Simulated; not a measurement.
# C₄H₁₂Ge: one molecule under many settings, part 2 of 2

Gaussian basis; the settings change from run to run. Earlier steps stand in the parts before.

## (7) revPBE/def2-mTZVP

Set apart from the defaults: D4 dispersion.

The input, in.yaml:

```yaml
crystal:
  periodic: [false, false, false]
  atoms:
    - {symbol: C, position_ang: [0.152100, 0.679892, -2.052869]}
    - {symbol: C, position_ang: [1.038572, 0.928272, -0.840065]}
    - {symbol: Ge, position_ang: [1.138144, -0.617439, 0.367070]}
    - {symbol: C, position_ang: [-0.658527, -1.135285, 0.967174]}
    - {symbol: C, position_ang: [-1.405316, -0.001937, 1.657209]}
    - {symbol: H, position_ang: [0.120956, 1.550195, -2.714482]}
    - {symbol: H, position_ang: [0.510191, -0.167199, -2.644426]}
    - {symbol: H, position_ang: [-0.878055, 0.458403, -1.760468]}
    - {symbol: H, position_ang: [2.057146, 1.178153, -1.149441]}
    - {symbol: H, position_ang: [0.673815, 1.783138, -0.263077]}
    - {symbol: H, position_ang: [2.005373, -0.264729, 1.596823]}
    - {symbol: H, position_ang: [1.802668, -1.800700, -0.372598]}
    - {symbol: H, position_ang: [-1.215220, -1.490589, 0.095043]}
    - {symbol: H, position_ang: [-0.553985, -1.994011, 1.635978]}
    - {symbol: H, position_ang: [-2.398000, -0.317451, 1.990624]}
    - {symbol: H, position_ang: [-1.544436, 0.853666, 0.990617]}
    - {symbol: H, position_ang: [-0.864429, 0.357420, 2.536988]}
basis:
  gaussian: {orbitals: def2-mTZVP}
hamiltonian: {xc: {name: revPBE}, dispersion: d4}
output: {forces: true}
```

Command:

```console
> dft run in.yaml --threads 4 --pin off --events-out ev --progress --plain --max-ram 11315MiB
```

Log (excerpt; [...] marks lines left out):

```text
Functional definition: revPBE
  name "revPBE"
  cite "Zhang & Yang, Phys. Rev. Lett. 80, 890 (1998) doi:10.1103/PhysRevLett.80.890"
  cite "Perdew, Burke & Ernzerhof, Phys. Rev. Lett. 77, 3865 (1996) doi:10.1103/PhysRevLett.77.3865"
[...]
1607 factors; their error is unknown
[...]
mean field -60857.49062977 eV, -2236.4715299555 hartree, gradient 3.3e-5 eV, S^2 0.000000; 0 other end points of the search recorded, 0 dependent functions left out
[...]
reference -60857.49069708 eV, -2236.4715324288 hartree; 34, 34 occupied and 114, 114 virtual orbitals, 1607 factors
Total energy: -60858.55170499 eV, -2236.5105237503 hartree
Atom 0 at     0.152100     0.679892    -2.052869 Å, force    -0.034298    -0.016584    -0.019854 eV/Å
Atom 1 at     1.038572     0.928272    -0.840065 Å, force     0.034492     0.042043     0.027325 eV/Å
[...]
Atom 7 at    -0.878055     0.458403    -1.760468 Å, force    -0.249131    -0.051029     0.056527 eV/Å
Atom 8 at     2.057146     1.178153    -1.149441 Å, force     0.246788     0.093261    -0.093699 eV/Å
Atom 9 at     0.673815     1.783138    -0.263077 Å, force    -0.083620     0.229119     0.120875 eV/Å
Atom 10 at     2.005373    -0.264729     1.596823 Å, force     0.134873     0.047152     0.184063 eV/Å
Atom 11 at     1.802668    -1.800700    -0.372598 Å, force     0.106219    -0.177724    -0.106804 eV/Å
Atom 12 at    -1.215220    -1.490589     0.095043 Å, force    -0.158782    -0.097770    -0.198440 eV/Å
Atom 13 at    -0.553985    -1.994011     1.635978 Å, force    -0.008712    -0.222436     0.170093 eV/Å
Atom 14 at    -2.398000    -0.317451     1.990624 Å, force    -0.257871    -0.073696     0.090638 eV/Å
Atom 15 at    -1.544436     0.853666     0.990617 Å, force    -0.042105     0.209212    -0.149996 eV/Å
Atom 16 at    -0.864429     0.357420     2.536988 Å, force     0.119155     0.094600     0.220894 eV/Å
Dipole moment:    -0.140778     0.076338    -0.045036 e Å
```

Run time: 2.1 s. Hardware: 4 threads of Arm Neoverse V2, shared host.

Largest force 0.283 eV/Å, dipole 0.80 D.

## (8) PBE0/aug-pcseg-2

Options: charge +1, multiplicity 2, a point charge of 1.00 e beside it, the search for lower states set to full.

in.yaml, as its differences from that of step 7:

```diff
@@ -21,4 +21,7 @@
 basis:
-  gaussian: {orbitals: def2-mTZVP}
-hamiltonian: {xc: {name: revPBE}, dispersion: d4}
+  gaussian: {orbitals: aug-pcseg-2, point_charges: [{charge: 1.00, position_ang: [4.705, 0.757, -0.972]}]}
+total_charge: 1
+magnetization: {spin_polarized: true, initial_magnetization: 1}
+hamiltonian: {xc: {name: PBE0}}
+scf: {lower_state_search: full}
 output: {forces: true}
```

The command is unchanged.

Log (excerpt; [...] marks lines left out):

```text
Functional definition: PBE0
  name "PBE0"
  cite "Adamo & Barone, J. Chem. Phys. 110, 6158 (1999) doi:10.1063/1.478522"
  cite "Perdew, Burke & Ernzerhof, Phys. Rev. Lett. 77, 3865 (1996) doi:10.1103/PhysRevLett.77.3865"
  parent pbe
[...]
2033 factors; their error is unknown
[...]
mean field -60839.94848177 eV, -2235.8268679068 hartree, gradient 3.0e-5 eV, S^2 0.755975; 7 other end points of the search recorded, 0 dependent functions left out
[...]
reference -60839.94852729 eV, -2235.8268695796 hartree; 34, 33 occupied and 485, 486 virtual orbitals, 2033 factors
Total energy: -60839.94852729 eV, -2235.8268695796 hartree
Atom 0 at     0.152100     0.679892    -2.052869 Å, force     0.350271    -0.513379     0.345495 eV/Å
Atom 1 at     1.038572     0.928272    -0.840065 Å, force    -1.905803     0.987076    -0.899664 eV/Å
[...]
Atom 7 at    -0.878055     0.458403    -1.760468 Å, force     0.005658     0.203933    -0.010302 eV/Å
Atom 8 at     2.057146     1.178153    -1.149441 Å, force     0.546661    -0.413115     0.145507 eV/Å
Atom 9 at     0.673815     1.783138    -0.263077 Å, force     0.035865    -0.102171     0.150662 eV/Å
Atom 10 at     2.005373    -0.264729     1.596823 Å, force    -0.163886    -0.022522    -0.046287 eV/Å
Atom 11 at     1.802668    -1.800700    -0.372598 Å, force    -0.228445    -0.004702     0.100199 eV/Å
Atom 12 at    -1.215220    -1.490589     0.095043 Å, force     0.452735     0.225268    -0.522955 eV/Å
Atom 13 at    -0.553985    -1.994011     1.635978 Å, force     1.141158    -0.099086     0.179612 eV/Å
Atom 14 at    -2.398000    -0.317451     1.990624 Å, force    -0.427168    -0.382051     0.056432 eV/Å
Atom 15 at    -1.544436     0.853666     0.990617 Å, force    -0.385333    -0.083913    -0.053283 eV/Å
Atom 16 at    -0.864429     0.357420     2.536988 Å, force    -0.210146    -0.167885     0.212830 eV/Å
Dipole moment:    -1.047783    -0.056210     0.250285 e Å
```

Run time: 4.1 min. Hardware: 4 threads of Arm Neoverse V2, shared host; peak memory 4.9 GiB.

Largest force 4.351 eV/Å, ⟨S²⟩ 0.756.

## (9) wPBEh/def2-SVP

This run has a grid of angular degree 11, the search for lower states set to off.

in.yaml, as its differences from that of step 8:

```diff
@@ -21,7 +21,4 @@
 basis:
-  gaussian: {orbitals: aug-pcseg-2, point_charges: [{charge: 1.00, position_ang: [4.705, 0.757, -0.972]}]}
-total_charge: 1
-magnetization: {spin_polarized: true, initial_magnetization: 1}
-hamiltonian: {xc: {name: PBE0}}
-scf: {lower_state_search: full}
-output: {forces: true}
+  gaussian: {orbitals: def2-SVP, final_grid: {core_spheres: 5, valence_spheres: 4, degree: 11}}
+hamiltonian: {xc: {name: wPBEh}}
+scf: {lower_state_search: off}
```

Launched as before.

Log (excerpt; [...] marks lines left out):

```text
Functional definition: wPBEh
  name "wPBEh"
  cite "Heyd, Scuseria & Ernzerhof, J. Chem. Phys. 118, 8207 (2003) doi:10.1063/1.1564060"
  cite "Krukau, Vydrov, Izmaylov & Scuseria, J. Chem. Phys. 125, 224106 (2006) doi:10.1063/1.2404663"
  cite "Heyd & Scuseria, J. Chem. Phys. 120, 7274 (2004) doi:10.1063/1.1668634"
  cite "Ernzerhof & Perdew, J. Chem. Phys. 109, 3313 (1998) doi:10.1063/1.476928"
  cite "Perdew, Burke & Ernzerhof, Phys. Rev. Lett. 77, 3865 (1996) doi:10.1103/PhysRevLett.77.3865"
  parent pbe
[...]
1718 factors; their error is unknown
123 factors; integrals over basis functions are off by at most 2.5e-7 eV
[...]
mean field -60839.91475570 eV, -2235.8256284966 hartree, gradient 4.1e-6 eV, S^2 0.000000; 0 other end points of the search recorded, 0 dependent functions left out
reference -60839.91476590 eV, -2235.8256288715 hartree; 34, 34 occupied and 114, 114 virtual orbitals, 1718 factors
Total energy: -60839.91476590 eV, -2235.8256288715 hartree
Checks for a lower state left out: stability, starts, cluster_reference, orbital_swaps, neighbouring_geometries, increment
```

Run time: 1.1 s. Hardware: 4 threads of Arm Neoverse V2, shared host.

## (10) wB97X-V/6-31G*

Set apart from the defaults: atoms shaken by 0.03 Å, a grid of angular degree 23.

The input, in.yaml:

```yaml
crystal:
  periodic: [false, false, false]
  atoms:
    - {symbol: C, position_ang: [0.133362, 0.724341, -2.064538]}
    - {symbol: C, position_ang: [1.025816, 0.937641, -0.798621]}
    - {symbol: Ge, position_ang: [1.130402, -0.627236, 0.376487]}
    - {symbol: C, position_ang: [-0.698885, -1.119927, 0.942239]}
    - {symbol: C, position_ang: [-1.444624, 0.056801, 1.650339]}
    - {symbol: H, position_ang: [0.097179, 1.561002, -2.699873]}
    - {symbol: H, position_ang: [0.539012, -0.197458, -2.662878]}
    - {symbol: H, position_ang: [-0.865436, 0.405837, -1.769194]}
    - {symbol: H, position_ang: [2.071198, 1.172503, -1.178499]}
    - {symbol: H, position_ang: [0.673671, 1.809312, -0.243404]}
    - {symbol: H, position_ang: [2.039960, -0.212955, 1.600696]}
    - {symbol: H, position_ang: [1.833636, -1.833593, -0.391328]}
    - {symbol: H, position_ang: [-1.204040, -1.495353, 0.048850]}
    - {symbol: H, position_ang: [-0.549685, -1.958176, 1.625192]}
    - {symbol: H, position_ang: [-2.442005, -0.354880, 1.956820]}
    - {symbol: H, position_ang: [-1.527700, 0.823639, 0.986783]}
    - {symbol: H, position_ang: [-0.849266, 0.348588, 2.572351]}
basis:
  gaussian: {orbitals: "6-31G*", final_grid: {core_spheres: 8, valence_spheres: 7, degree: 23}}
hamiltonian: {xc: {name: wB97X-V}}
output: {forces: true}
```

Same command.

Log (excerpt; [...] marks lines left out):

```text
Functional definition: wB97X-V
  name "wB97X-V"
  cite "Mardirossian & Head-Gordon, Phys. Chem. Chem. Phys. 16, 9904 (2014) doi:10.1039/C3CP54374A"
  cite "Becke, J. Chem. Phys. 107, 8554 (1997) doi:10.1063/1.475007"
  cite "Vydrov & Van Voorhis, J. Chem. Phys. 133, 244103 (2010) doi:10.1063/1.3521275"
[...]
      + integral(e_c_pw_opposite_spin*poly(b97_u_opposite, cos0, cos1)) + vv10(b, c)
1268 factors; integrals over basis functions are off by at most 6.1e-4 eV
347 factors; integrals over basis functions are off by at most 3.9e-6 eV
[...]
mean field -60847.90630709 eV, -2236.1193125933 hartree, gradient 4.8e-5 eV, S^2 0.000000; 0 other end points of the search recorded, 0 dependent functions left out
[...]
reference -60847.90630564 eV, -2236.1193125401 hartree; 34, 34 occupied and 85, 85 virtual orbitals, 1268 factors
Total energy: -60847.90630564 eV, -2236.1193125401 hartree
[...]
Atom 7 at    -0.865436     0.405837    -1.769194 Å, force    -0.445921     0.250017    -0.001458 eV/Å
Atom 8 at     2.071198     1.172503    -1.178499 Å, force    -0.976346    -0.120819     0.624710 eV/Å
Atom 9 at     0.673671     1.809312    -0.243404 Å, force     0.013815     0.131795     0.197206 eV/Å
Atom 10 at     2.039960    -0.212955     1.600696 Å, force    -0.348507    -0.263447    -0.319838 eV/Å
Atom 11 at     1.833636    -1.833593    -0.391328 Å, force    -0.336719     0.532969     0.358256 eV/Å
Atom 12 at    -1.204040    -1.495353     0.048850 Å, force    -0.310571     0.030440     0.001973 eV/Å
Atom 13 at    -0.549685    -1.958176     1.625192 Å, force    -0.292815    -0.228491     0.125302 eV/Å
Atom 14 at    -2.442005    -0.354880     1.956820 Å, force     0.562727     0.783282    -0.064900 eV/Å
Atom 15 at    -1.527700     0.823639     0.986783 Å, force    -0.524387     2.759862    -1.818638 eV/Å
Atom 16 at    -0.849266     0.348588     2.572351 Å, force    -0.821144    -0.065881    -0.972556 eV/Å
Dipole moment:    -0.155638     0.057085    -0.024844 e Å
```

Run time: 4.7 s. Hardware: 4 threads of Arm Neoverse V2, shared host.

Largest force 4.690 eV/Å, dipole 0.81 D.

## (11) The runs in one table

```
               level  charge  multiplicity               geometry  functions  energy (eV)     time
wB97X-V/ANO-RCC-VTZP       0             1                relaxed        331   -61453.655     48 s
      BCCD(T)/6-31G*       0             1                relaxed        119   -60800.825     63 s
PBE-QIDH/def2-mTZVPP       0             1                relaxed        172   -60840.241     37 s
 B97M-V/x2c-TZVPPall       0             1                relaxed        340   -61446.042     19 s
          BLYP/6-31G       0             1                relaxed         89   -60849.940    1.4 s
   revPBE/def2-mTZVP       0             1                relaxed        148   -60858.552    2.1 s
    PBE0/aug-pcseg-2       1             2  relaxed, point charge        519   -60839.949  4.1 min
      wPBEh/def2-SVP       0             1                relaxed        148   -60839.915    1.1 s
      wB97X-V/6-31G*       0             1                 shaken        119   -60847.906    4.7 s
```

## (12) Results

This closing draws on all 2 parts.

```
                                         quantity                      value
                                             runs                          9
                                         quickest      wPBEh/def2-SVP, 1.1 s
                                          slowest  PBE0/aug-pcseg-2, 4.1 min
spread of total energies, same state and geometry                   652.8 eV
                  dipole, same state and geometry             0.67 to 0.80 D
```

In words: PBE0/aug-pcseg-2 took 221 times as long as wPBEh/def2-SVP. The jobs differ in tasks and options as well as level. Total energies at one charge and spin differ by 653 eV between levels, so only differences within one level mean anything. Some of these runs are scalar-relativistic and others not, which shifts the totals of all-electron atoms past neon by several eV an atom and more; core potentials, where a basis has them, take the core out of the total altogether. At the PBE0-D4/def2-TZVP geometry and in the same state, the sound runs without point charges leave forces up to 0.29 eV/Å (wB97X-V/ANO-RCC-VTZP), against 4.7 eV/Å where the atoms were moved. At that geometry and state the dipole changes by 19 % between the lowest and highest value.
